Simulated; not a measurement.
# LiNbO3: a trial structure relaxed, part 3 of 3

Where does LiNbO3 go from the start given, structure listed in a database for this formula (R-3c, No. 167)?

DFT r2SCAN, scalar-relativistic, plane waves, PAW. The steps go on from the part before.

## (4) Full relaxation

input.yaml reads:

```yaml
crystal:
  lattice:
    - [2.5946038697, 1.4979952426, 4.5643316929]
    - [-2.5946038697, 1.4979952426, 4.5643316929]
    - [0.0, -2.9959904852, 4.5643316929]
  atoms:
    - { symbol: Li, position: [0.75, 0.75, 0.75] }
    - { symbol: Li, position: [0.25, 0.25, 0.25] }
    - { symbol: Nb, position: [0.0, 0.0, 0.0] }
    - { symbol: Nb, position: [0.5, 0.5, 0.5] }
    - { symbol: O, position: [0.6292283042, 0.8707716958, 0.25] }
    - { symbol: O, position: [0.8707716958, 0.25, 0.6292283042] }
    - { symbol: O, position: [0.3707716958, 0.1292283042, 0.75] }
    - { symbol: O, position: [0.75, 0.3707716958, 0.1292283042] }
    - { symbol: O, position: [0.1292283042, 0.75, 0.3707716958] }
    - { symbol: O, position: [0.25, 0.6292283042, 0.8707716958] }
basis:
  ecutwfc: 500
kpoints:
  mp_grid: { grid: [6, 6, 6] }
hamiltonian:
  xc: r2scan
scf:
  occupations: { method: gaussian, width: 0.02 }
output:
  forces: true
  stress: true
  eigenvalues: true
relax:
  adjacent_minimum: "off"
  f_tol: 0.01
  max_steps: 80
  cell: { stress_tol: 0.05 }
```

The run is started by

```console
> dft run input.yaml --threads 1 --pin off --max-ram 3072MiB --backend cpu --events-out ev --progress --plain --runs-dir out
```

The log of the run:

```text
Warning: RAYON_NUM_THREADS=1 ignored (pool sized by the plan → 1); use --threads N
[... 11 set-up lines as earlier in the session ...]
Crystal: 10 atoms, lattice volume = 106.441 Å³
Basis set: ecut = 500 eV, 2711 PW (Γ), exchange–correlation on 160×160×160 points (64 copies of the dense FFT grid, shifted against one another)
Bands: 44, of which v1, the nominal top of the filled ones, is band 34 counted from 1 (33 counted from 0)
[... 1 set-up line as earlier in the session ...]
Space group: R-3c (ITA 167), of the structure as read, at distance tolerance 4.7e-5 Å
k-points: 32 of 216
[... 12 set-up lines as earlier in the session ...]
SCF iter   1: F=—  HF=-12961.041793 eV  |F-HF|=—  |Δ(HF+E_count)|=         —  Δρ=1.74e-2  dr2=4.53e-1  dr2_τ=5.74e-1  ethr=1.77e-3  ⟨swp⟩=6.2  Hψ=5522  notcnv=0  defer=3
preconditioner: auto → Resta (q_TF=auto, 2.532 Å⁻¹)  ε∞=4.9  [insulator: Δε(μ)=3.401 eV  Ē_g=12.627 eV  σ=0.020 eV  W_gap=1.00  n_scr=26 (ndim 8)  ℏωp=24.9 eV  f_vac=0.010  D(μ)=0.00/eV (n_scr^D=0)  ε∞_Penn≈4.9]
SCF iter   2: F=—  HF=-12961.071328 eV  |F-HF|=—  |Δ(HF+E_count)|=   2.95e-2  Δρ=7.76e-3  dr2=2.20e-2  dr2_τ=2.62e-2  ethr=6.66e-4  ⟨swp⟩=2.2  Hψ=2425  notcnv=0  defer=113
SCF iter   3: F=—  HF=-12961.069257 eV  |F-HF|=—  |Δ(HF+E_count)|=   2.07e-3  Δρ=3.10e-3  dr2=5.67e-3  dr2_τ=5.80e-4  ethr=3.23e-5  ⟨swp⟩=2.0  Hψ=2270  notcnv=0  defer=113
SCF iter   4: F=—  HF=-12961.068864 eV  |F-HF|=—  |Δ(HF+E_count)|=   3.93e-4  Δρ=1.43e-3  dr2=1.05e-3  dr2_τ=1.14e-4  ethr=8.34e-6  ⟨swp⟩=2.0  Hψ=1733  notcnv=0  defer=113
SCF iter   5: F=—  HF=-12961.068817 eV  |F-HF|=—  |Δ(HF+E_count)|=   4.72e-5  Δρ=3.24e-4  dr2=7.77e-5  dr2_τ=4.51e-6  ethr=1.54e-6  ⟨swp⟩=2.4  Hψ=2429  notcnv=0  defer=113
SCF iter   6: F=—  HF=-12961.068810 eV  |F-HF|=—  |Δ(HF+E_count)|=   6.89e-6  Δρ=3.79e-5  dr2=7.21e-7  dr2_τ=1.31e-7  ethr=1.14e-7  ⟨swp⟩=2.9  Hψ=2500  notcnv=0  defer=113
SCF iter   7: F=-12961.068811 eV  HF=-12961.068811 eV  |F-HF|=2.30e-9  |Δ(HF+E_count)|=   1.07e-7  Δρ=3.72e-6  dr2=9.96e-9  dr2_τ=4.63e-10  ethr=1.47e-10  ⟨swp⟩=9.9  Hψ=6142  notcnv=0
SCF 1 converged in 7 iterations: F = -12961.068811 eV  dr2 = 9.96e-9
relax step   1: F+E_penalty+E_count = -12961.06881051 eV  Δ(F+E_penalty+E_count) = +0.000e0 eV  max|allowed force component| = 1.694e-2 eV/Å  Δτ_max = 0.0000 Å  P = -0.179 GPa  Ω = 106.441 Å³  (7 SCF iters, dr2 threshold 1.00e-7 eV, accepted)
Crystal: 10 atoms, lattice volume = 106.326 Å³
[... 2 set-up lines as earlier in the session ...]
iter 1 solved again at ethr=6.48e-8 eV; its pass at ethr=3.10e-3 eV (dr2=4.40e-5 eV) is discarded
SCF iter   1: F=—  HF=-12961.068987 eV  |F-HF|=—  |Δ(HF+E_count)|=         —  Δρ=1.97e-4  dr2=3.88e-5  dr2_τ=5.61e-4  ethr=6.48e-8  ⟨swp⟩=2.0  Hψ=5697  notcnv=0
preconditioner: auto → Resta (q_TF=auto, 2.532 Å⁻¹)  ε∞=5.1  [insulator: Δε(μ)=2.976 eV  Ē_g=12.332 eV  σ=0.020 eV  W_gap=1.00  n_scr=26 (ndim 8)  ℏωp=24.9 eV  f_vac=0.011  D(μ)=0.00/eV (n_scr^D=0)  ε∞_Penn≈5.1]
SCF iter   2: F=—  HF=-12961.069043 eV  |F-HF|=—  |Δ(HF+E_count)|=   5.57e-5  Δρ=9.82e-5  dr2=9.49e-6  dr2_τ=1.53e-6  ethr=5.71e-8  ⟨swp⟩=2.0  Hψ=2410  notcnv=0
SCF iter   3: F=—  HF=-12961.069043 eV  |F-HF|=—  |Δ(HF+E_count)|=   4.11e-7  Δρ=4.33e-5  dr2=2.29e-6  dr2_τ=2.72e-7  ethr=1.40e-8  ⟨swp⟩=2.0  Hψ=1984  notcnv=0
SCF iter   4: F=—  HF=-12961.069043 eV  |F-HF|=—  |Δ(HF+E_count)|=   2.40e-8  Δρ=1.12e-5  dr2=9.68e-8  dr2_τ=6.74e-9  ethr=3.37e-9  ⟨swp⟩=2.0  Hψ=1975  notcnv=0
SCF iter   5: F=-12961.069043 eV  HF=-12961.069043 eV  |F-HF|=3.18e-8  |Δ(HF+E_count)|=   4.65e-8  Δρ=5.99e-6  dr2=4.65e-8  dr2_τ=4.72e-9  ethr=1.37e-10  ⟨swp⟩=4.7  Hψ=4471  notcnv=0
SCF 2 converged in 5 iterations: F = -12961.069043 eV  dr2 = 4.65e-8
relax step   2: F+E_penalty+E_count = -12961.06904258 eV  Δ(F+E_penalty+E_count) = -2.321e-4 eV  max|allowed force component| = 1.236e-2 eV/Å  Δτ_max = 0.0014 Å  P = -0.044 GPa  Ω = 106.326 Å³  energy of the carried Pulay correction = +6.245e-5 eV  (5 SCF iters, dr2 threshold 9.33e-8 eV, accepted)
Crystal: 10 atoms, lattice volume = 106.211 Å³
Basis set: ecut = 500 eV, 2699 PW (Γ), exchange–correlation on 160×160×160 points (64 copies of the dense FFT grid, shifted against one another)
iter 1 solved again at ethr=1.67e-7 eV; its pass at ethr=3.10e-3 eV (dr2=1.13e-4 eV) is discarded
SCF iter   1: F=—  HF=-12961.069218 eV  |F-HF|=—  |Δ(HF+E_count)|=         —  Δρ=2.93e-4  dr2=1.08e-4  dr2_τ=1.21e-3  ethr=1.67e-7  ⟨swp⟩=2.0  Hψ=5699  notcnv=0
preconditioner: auto → Resta (q_TF=auto, 2.533 Å⁻¹)  ε∞=5.1  [insulator: Δε(μ)=2.981 eV  Ē_g=12.336 eV  σ=0.020 eV  W_gap=1.00  n_scr=26 (ndim 8)  ℏωp=25.0 eV  f_vac=0.011  D(μ)=0.00/eV (n_scr^D=0)  ε∞_Penn≈5.1]
SCF iter   2: F=—  HF=-12961.069257 eV  |F-HF|=—  |Δ(HF+E_count)|=   3.87e-5  Δρ=1.54e-4  dr2=2.64e-5  dr2_τ=4.20e-6  ethr=1.59e-7  ⟨swp⟩=2.0  Hψ=2484  notcnv=0
SCF iter   3: F=—  HF=-12961.069253 eV  |F-HF|=—  |Δ(HF+E_count)|=   3.75e-6  Δρ=7.52e-5  dr2=7.75e-6  dr2_τ=7.15e-7  ethr=3.88e-8  ⟨swp⟩=2.0  Hψ=2079  notcnv=0
SCF iter   4: F=—  HF=-12961.069253 eV  |F-HF|=—  |Δ(HF+E_count)|=   5.63e-7  Δρ=1.98e-5  dr2=2.93e-7  dr2_τ=2.09e-8  ethr=1.14e-8  ⟨swp⟩=2.0  Hψ=1974  notcnv=0
SCF iter   5: F=—  HF=-12961.069253 eV  |F-HF|=—  |Δ(HF+E_count)|=   1.18e-7  Δρ=9.19e-6  dr2=9.74e-8  dr2_τ=1.08e-8  ethr=4.30e-10  ⟨swp⟩=2.0  Hψ=2432  notcnv=0
SCF iter   6: F=-12961.069253 eV  HF=-12961.069253 eV  |F-HF|=2.47e-10  |Δ(HF+E_count)|=   1.62e-8  Δρ=2.56e-6  dr2=3.78e-9  dr2_τ=3.32e-10  ethr=3.91e-11  ⟨swp⟩=3.6  Hψ=4871  notcnv=0
SCF 3 converged in 6 iterations: F = -12961.069253 eV  dr2 = 3.78e-9
relax step   3: F+E_penalty+E_count = -12961.06925268 eV  Δ(F+E_penalty+E_count) = -2.101e-4 eV  max|allowed force component| = 4.827e-3 eV/Å  Δτ_max = 0.0021 Å  P = +0.060 GPa  Ω = 106.211 Å³  energy of the carried Pulay correction = +1.252e-4 eV  (6 SCF iters, dr2 threshold 2.66e-8 eV, accepted)
Crystal: 10 atoms, lattice volume = 106.218 Å³
iter 1 solved again at ethr=2.62e-9 eV; its pass at ethr=3.10e-3 eV (dr2=1.78e-6 eV) is discarded
SCF iter   1: F=—  HF=-12961.069257 eV  |F-HF|=—  |Δ(HF+E_count)|=         —  Δρ=3.72e-5  dr2=1.90e-6  dr2_τ=3.55e-5  ethr=2.62e-9  ⟨swp⟩=2.0  Hψ=4909  notcnv=0
preconditioner: auto → Resta (q_TF=auto, 2.533 Å⁻¹)  ε∞=5.1  [insulator: Δε(μ)=2.977 eV  Ē_g=12.331 eV  σ=0.020 eV  W_gap=1.00  n_scr=26 (ndim 8)  ℏωp=25.0 eV  f_vac=0.012  D(μ)=0.00/eV (n_scr^D=0)  ε∞_Penn≈5.1]
SCF iter   2: F=—  HF=-12961.069257 eV  |F-HF|=—  |Δ(HF+E_count)|=   5.08e-7  Δρ=2.23e-5  dr2=7.07e-7  dr2_τ=2.59e-8  ethr=2.62e-9  ⟨swp⟩=2.0  Hψ=2176  notcnv=0
SCF iter   3: F=—  HF=-12961.069257 eV  |F-HF|=—  |Δ(HF+E_count)|=   2.06e-7  Δρ=1.33e-5  dr2=1.44e-7  dr2_τ=3.45e-8  ethr=1.04e-9  ⟨swp⟩=2.0  Hψ=2079  notcnv=0
SCF iter   4: F=—  HF=-12961.069257 eV  |F-HF|=—  |Δ(HF+E_count)|=   1.05e-8  Δρ=4.20e-6  dr2=1.22e-8  dr2_τ=1.72e-9  ethr=2.11e-10  ⟨swp⟩=2.4  Hψ=2069  notcnv=0
SCF iter   5: F=-12961.069257 eV  HF=-12961.069257 eV  |F-HF|=4.18e-11  |Δ(HF+E_count)|=   5.69e-9  Δρ=1.78e-6  dr2=3.15e-9  dr2_τ=2.29e-10  ethr=1.38e-11  ⟨swp⟩=4.5  Hψ=4242  notcnv=0
SCF 4 converged in 5 iterations: F = -12961.069257 eV  dr2 = 3.15e-9
relax step   4: F+E_penalty+E_count = -12961.06925693 eV  Δ(F+E_penalty+E_count) = -4.244e-6 eV  max|allowed force component| = 1.098e-3 eV/Å  Δτ_max = 0.0004 Å  P = +0.018 GPa  Ω = 106.218 Å³  energy of the carried Pulay correction = +1.213e-4 eV  (5 SCF iters, dr2 threshold 9.39e-9 eV, accepted)
[... 1 set-up line as earlier in the session ...]
iter 1 solved again at ethr=3.67e-8 eV; its pass at ethr=3.10e-3 eV (dr2=2.50e-5 eV) is discarded
SCF iter   1: F=—  HF=-12961.069108 eV  |F-HF|=—  |Δ(HF+E_count)|=         —  Δρ=8.61e-6  dr2=1.01e-8  dr2_τ=4.30e-8  ethr=3.67e-8  ⟨swp⟩=3.5  Hψ=9332  notcnv=0
preconditioner: auto → Resta (q_TF=auto, 2.533 Å⁻¹)  ε∞=5.1  [insulator: Δε(μ)=2.976 eV  Ē_g=12.331 eV  σ=0.020 eV  W_gap=1.00  n_scr=26 (ndim 8)  ℏωp=25.0 eV  f_vac=0.012  D(μ)=0.00/eV (n_scr^D=0)  ε∞_Penn≈5.1]
SCF iter   2: F=—  HF=-12961.069107 eV  |F-HF|=—  |Δ(HF+E_count)|=   1.21e-6  Δρ=4.64e-6  dr2=3.69e-9  dr2_τ=2.55e-9  ethr=1.49e-11  ⟨swp⟩=2.8  Hψ=2586  notcnv=0
SCF iter   3: F=—  HF=-12961.069107 eV  |F-HF|=—  |Δ(HF+E_count)|=   4.26e-9  Δρ=9.11e-7  dr2=9.14e-10  dr2_τ=1.74e-10  ethr=5.43e-12  ⟨swp⟩=2.0  Hψ=1988  notcnv=0
SCF iter   4: F=-12961.069107 eV  HF=-12961.069107 eV  |F-HF|=7.28e-12  |Δ(HF+E_count)|=  1.56e-10  Δρ=2.62e-7  dr2=8.15e-11  dr2_τ=9.94e-12  ethr=1.00e-12  ⟨swp⟩=2.9  Hψ=5242  notcnv=0
SCF 5 converged in 4 iterations: F = -12961.069107 eV  dr2 = 8.15e-11
relax step   5: F+E_penalty+E_count = -12961.06910674 eV  Δ(F+E_penalty+E_count) = +1.502e-4 eV  max|allowed force component| = 1.083e-3 eV/Å  Δτ_max = 0.0000 Å  P = +0.020 GPa  Ω = 106.218 Å³  stress off target by 2.02e-2 GPa  SCF on the basis re-selected at this cell (its energy is not comparable with the rows above)  (4 SCF iters)
basis re-selected at this cell: Δ(F+E_penalty+E_count) = +1.502e-4 eV, ΔP = +0.001 GPa vs the last step (what re-selecting the basis moved, of the pressure what is left beyond the Pulay correction that the steps carried, after the strain that the cell walked since its last selection, with what the two solves' SCF thresholds leave and, on support functions, any second-order correction that the steps lacked; it is no measure of the basis error at this ecutwfc). This SCF's stress stands 2.02e-2 GPa from its target on what of the cell is left free (relax.cell.stress_tol is 5.00e-2 GPa) and its largest allowed force component is 1.08e-3 eV/Å (relax.f_tol is 1.00e-2 eV/Å): within both
SCF converged after 4 iterations
Free energy (F): -12961.069107 eV
Harris-Foulkes:  -12961.069107 eV  (|F-HF|=7.28e-12)
Internal energy: -12961.069107 eV  (E = F + TS)
E sigma→0 (E₀):  -12961.069107 eV
Fermi energy:    8.553271 eV
--- Per-component energies (eV) ---
  E_band       = -583.124357
  E_kinetic    = 1890.534703
  E_local      = -4271.706876  (includes V_loc(G=0)·N_el)
  E_nonlocal   = 443.000617
  E_hartree    = 1444.283225
  E_xc         = -804.073269
  E_vxc        = -1141.892131  (∫ρ·V_xc dr)
  E_paw        = -7179.764328  (= ΣΔE_a)
  E_vpaw       = -464.141043  (= ΣTr[D̂ρ^β])
  E_aug_tail   = 0.006149  (compensation charges beyond the density's cutoff)
  E_vtau       = 72.507756  (kinetic-family band-sum trace: ∫τ·v_τ [+ j·A + Jᵃ·Aᵃ] dr)
  E_ewald      = -4482.772821
  E_core_change = -0.576507  (= ΣΔE_core)
  E_smearing   = -0.000000  (= −TS)
  E_closure    = -0.000000  (closes the sum)
  Σ components = -12961.069107   (vs F -12961.069107, Δ=0.00e0)
--- Forces (eV/Å), atoms counted from 1 ---
  atom   1  Li    -0.00000000    -0.00000000     0.00000000
  atom   2  Li     0.00000000     0.00000000    -0.00000000
  atom   3  Nb     0.00000000     0.00000000     0.00000000
  atom   4  Nb    -0.00000000     0.00000000     0.00000000
  atom   5  O     -0.00108346     0.00000000    -0.00000000
  atom   6  O      0.00054173     0.00093830     0.00000000
  atom   7  O      0.00108346    -0.00000000     0.00000000
  atom   8  O     -0.00054173     0.00093830    -0.00000000
  atom   9  O     -0.00054173    -0.00093830    -0.00000000
  atom  10  O      0.00054173    -0.00093830     0.00000000
  max |Σ_I F_I| component: 2.39e-18 eV/Å
--- Stress (GPa, compression-positive) ---
        0.020163      -0.000000      -0.000000
       -0.000000       0.020163       0.000000
       -0.000000       0.000000       0.018543
  P = ⅓ Tr σ = 0.0196 GPa (0.196 kbar)
--- Band table (eV; the first three rows and the last of 32) ---
  k-point 0: bands = ["-49.0920", "-49.0750", "-36.8971", "-36.8952", "-24.6031", "-24.6031", "-24.5887", "-24.4079", "-24.4079", "-24.3691", "-11.0114", "-10.5222", "-10.5222", "-9.2178", "-9.2134", "-9.2134", "2.0010", "2.0010", "2.4543", "2.5887", "2.5887", "3.6050", "4.7750", "4.7750", "5.3747", "5.6766", "6.2925", "6.5744", "6.5744", "6.7883", "6.7883", "6.8501", "6.8501", "7.0013", "10.0917", "10.0917", "10.2474", "12.1958", "12.1958", "13.1892", "14.9564", "15.0422", "15.0422", "18.6698"]
  k-point 1: bands = ["-49.0909", "-49.0762", "-36.8970", "-36.8953", "-24.5913", "-24.5906", "-24.5745", "-24.4222", "-24.4216", "-24.3844", "-10.9013", "-10.4477", "-10.4439", "-9.3420", "-9.3146", "-9.3134", "2.2052", "2.2285", "2.6317", "2.7094", "2.7282", "3.6094", "4.5910", "4.7196", "5.1191", "5.5624", "6.0540", "6.2162", "6.4020", "6.6213", "6.6910", "6.7640", "6.9209", "6.9986", "10.3500", "10.4157", "10.5445", "12.3047", "12.3105", "12.9779", "14.9859", "15.0901", "15.3278", "18.2736"]
  k-point 2: bands = ["-49.0877", "-49.0792", "-36.8967", "-36.8957", "-24.5581", "-24.5562", "-24.5356", "-24.4604", "-24.4587", "-24.4257", "-10.5959", "-10.2442", "-10.2260", "-9.6801", "-9.5704", "-9.5696", "2.7453", "2.7606", "3.0325", "3.1257", "3.2280", "3.6772", "4.1493", "4.4184", "4.4579", "5.0981", "5.2350", "5.3469", "6.3160", "6.6332", "6.6826", "6.7030", "6.9329", "6.9410", "10.9784", "11.0292", "11.2020", "12.2353", "12.2546", "12.4689", "15.2554", "15.5136", "16.1452", "17.4754"]
  k-point 31: bands = ["-49.0835", "-49.0835", "-36.8962", "-36.8962", "-24.5075", "-24.5075", "-24.5075", "-24.5075", "-24.4831", "-24.4831", "-10.1699", "-10.1699", "-9.9070", "-9.9070", "-9.9070", "-9.9070", "3.2808", "3.2808", "3.2808", "3.2808", "3.8061", "3.8061", "4.1554", "4.1554", "4.1554", "4.1554", "4.6562", "4.6562", "6.4504", "6.4504", "6.7527", "6.7527", "6.7527", "6.7527", "11.7112", "11.7112", "11.9858", "11.9858", "11.9858", "11.9858", "16.3207", "16.3207", "16.3207", "16.3207"]
--- Relaxed structure (4 steps of the walk, 4 accepted, 1 SCFs on fresh bases) ---
  F+E_penalty+E_count = -12961.06910674 eV   max|allowed force component| = 1.083e-3 eV/Å   (the final SCF, on the basis selected at the relaxed cell)
  cell:  # Å, volume = 106.2179 Å³
    - [2.5922962424000535, 1.4966629333689263, 4.562869028456327]
    - [-2.5922962424000535, 1.4966629333689263, 4.562869028456327]
    - [5.897037568179127e-35, -2.9933258667378526, 4.562869028456327]
  atoms:
    - { symbol: Li, position: [0.75, 0.75, 0.75] }
    - { symbol: Li, position: [0.25, 0.25, 0.25] }
    - { symbol: Nb, position: [1.6030777576577373e-20, -1.8443340139414035e-20, 2.412562562836664e-21] }
    - { symbol: Nb, position: [0.5, 0.5, 0.5] }
    - { symbol: O, position: [0.6284921021108006, 0.8715078978891995, 0.25000000000000006] }
    - { symbol: O, position: [0.8715078978891995, 0.25000000000000006, 0.6284921021108006] }
    - { symbol: O, position: [0.37150789788919936, 0.12849210211080053, 0.75] }
    - { symbol: O, position: [0.75, 0.37150789788919936, 0.12849210211080053] }
    - { symbol: O, position: [0.12849210211080064, 0.75, 0.37150789788919947] }
    - { symbol: O, position: [0.25, 0.6284921021108006, 0.8715078978891995] }
```

It took 95 s on 1 thread of Arm Neoverse V2, shared host; peak memory 0.72 GiB.

Relaxation path:

| step | energy from step 1 (eV/cell) | largest force component (eV/Å) | pressure (GPa) | volume (Å³) |
| --- | --- | --- | --- | --- |
| 1 | 0.0000 | 0.0169 | -0.18 | 106.44 |
| 2 | -0.0002 | 0.0124 | -0.04 | 106.33 |
| 3 | -0.0004 | 0.0048 | 0.06 | 106.21 |
| 4 | -0.0004 | 0.0011 | 0.02 | 106.22 |
| 5 | -0.0003 | 0.0011 | 0.02 | 106.22 |

Step 1 is the start. Step 5 repeats the geometry before it on a plane-wave basis chosen anew for that cell, so its energy need not be comparable with the rows above.

Lengths and angles in the start's conventional setting:

|  | before | after | change |
| --- | --- | --- | --- |
| a (Å) | 5.189 | 5.185 | -0.1 % |
| b (Å) | 5.189 | 5.185 | -0.1 % |
| c (Å) | 13.693 | 13.689 | 0.0 % |
| volume (Å³/atom) | 10.64 | 10.62 | -0.2 % |
| shortest distance (Å) | 1.968 | 1.962 | -0.3 % |
| space group (0.01 Å) | R-3c | R-3c | same |

Forces and stress were held to the start's 12 operations: a distortion of lower symmetry was not tested.

## (5) Changing settings: hubbard.sites [{species: Nb, l: d, u_eff: 4.0}], hubbard.double_counting fll, pseudopotentials.kind nc, pseudopotentials.accuracy standard, chi_scale 0.0

input.yaml reads:

```yaml
crystal:
  lattice:
    - [2.5922962424, 1.4966629334, 4.5628690285]
    - [-2.5922962424, 1.4966629334, 4.5628690285]
    - [0.0, -2.9933258667, 4.5628690285]
  atoms:
    - { symbol: Li, position: [0.75, 0.75, 0.75] }
    - { symbol: Li, position: [0.25, 0.25, 0.25] }
    - { symbol: Nb, position: [0.0, 0.0, 0.0] }
    - { symbol: Nb, position: [0.5, 0.5, 0.5] }
    - { symbol: O, position: [0.6284921021, 0.8715078979, 0.25] }
    - { symbol: O, position: [0.8715078979, 0.25, 0.6284921021] }
    - { symbol: O, position: [0.3715078979, 0.1284921021, 0.75] }
    - { symbol: O, position: [0.75, 0.3715078979, 0.1284921021] }
    - { symbol: O, position: [0.1284921021, 0.75, 0.3715078979] }
    - { symbol: O, position: [0.25, 0.6284921021, 0.8715078979] }
basis:
  ecutwfc: 500
kpoints:
  mp_grid: { grid: [6, 6, 6] }
hamiltonian:
  xc: r2scan
  hubbard: { sites: [{ species: Nb, l: d, u_eff: 4.0 }], double_counting: fll }
  pseudopotentials: { kind: nc, accuracy: standard }
scf:
  occupations: { method: gaussian, width: 0.02 }
  initial_density: { chi_scale: 0.0 }
output:
  forces: true
  eigenvalues: true
  stress: true
```

The run is started by

```console
> dft run input.yaml --threads 1 --pin off --max-ram 3072MiB --backend cpu --events-out ev --progress --plain --runs-dir out
```

The log of the run (excerpt; [...] marks lines left out):

```text
Warning: basis.ecutwfc = 500 eV is below the records' recommended 1142.878222 eV, and the density's cutoff is lower with it unless basis.ecutrho_ratio is high enough to keep the records' density cutoff: compare with a run at a higher cutoff
Warning: hamiltonian.xc reads the kinetic-energy density τ on the library's norm-conserving files, and those of Li, Nb, O were made for PBE. This build holds files of Li, Nb, O that were made for r²SCAN, which a deck under this functional can read where it names no table [...]
Warning: RAYON_NUM_THREADS=1 ignored (pool sized by the plan → 1); use --threads N
[...]
Pseudopotentials: kind: nc
[...]
--- Forces (eV/Å), atoms counted from 1 ---
  atom   1  Li    -0.00000000     0.00000000     0.00000000
  atom   2  Li     0.00000000    -0.00000000     0.00000000
  atom   3  Nb     0.00000000    -0.00000000    -0.00000000
  atom   4  Nb     0.00000000     0.00000000     0.00000000
  atom   5  O     -0.23464714     0.00000000    -0.00000000
  atom   6  O      0.11732357     0.20321038    -0.00000000
  atom   7  O      0.23464714     0.00000000    -0.00000000
  atom   8  O     -0.11732357     0.20321038    -0.00000000
[...]
--- Stress (GPa, compression-positive) ---
        3.554594       0.000000       0.000000
        0.000000       3.554594      -0.000000
       -0.000000      -0.000000       3.370371
  P = ⅓ Tr σ = 3.4932 GPa (34.932 kbar)
--- Band table (eV; the first three rows and the last of 32) ---
[...]
Occupation matrices written to <dir>
```

Wall time 24 s (1 thread of Arm Neoverse V2, shared host); peak memory 0.71 GiB.

```csv
run,ending,energy change,pressure (GPa),gap (eV),force (eV/Å),cycles,time
step 4,converged,-,0.0,2.98,0.00,-,95 s
variant,converged,not comparable,3.5,3.20,0.23,8,24 s
```

Total energies don't compare across a change of potentials; the pressure goes from 0.0 to 3.5 GPa, the gap on the mesh goes from 2.98 to 3.20 eV and the largest force goes from 0.00 to 0.23 eV/Å. The Hubbard U changed too. The cutoff is far under what these potentials recommend, so these values carry a basis error that can be large.

## (6) Results

This closing draws on all 3 parts. Changes of volume or cell count from the first structure of part 1.

Formation energies count from the elements, computed with the same settings in runs not shown here.

```
                          quantity                                                                        value
               cell (conventional)  a = 5.185 Å, b = 5.185 Å, c = 13.689 Å, α = 90.00°, β = 90.00°, γ = 120.00°
                       space group                                                               R-3c (No. 167)
                            volume                                                                10.62 Å³/atom
                   gap on the mesh                                                                      2.98 eV
formation energy from the elements                                                               -2.764 eV/atom
```

In words: The space group stayed R-3c, and from the first guess the volume went from 11.14 to 10.62 Å³/atom. With -2.76 eV/atom it lies under the elements, which doesn't yet make it stable against other compounds of them.
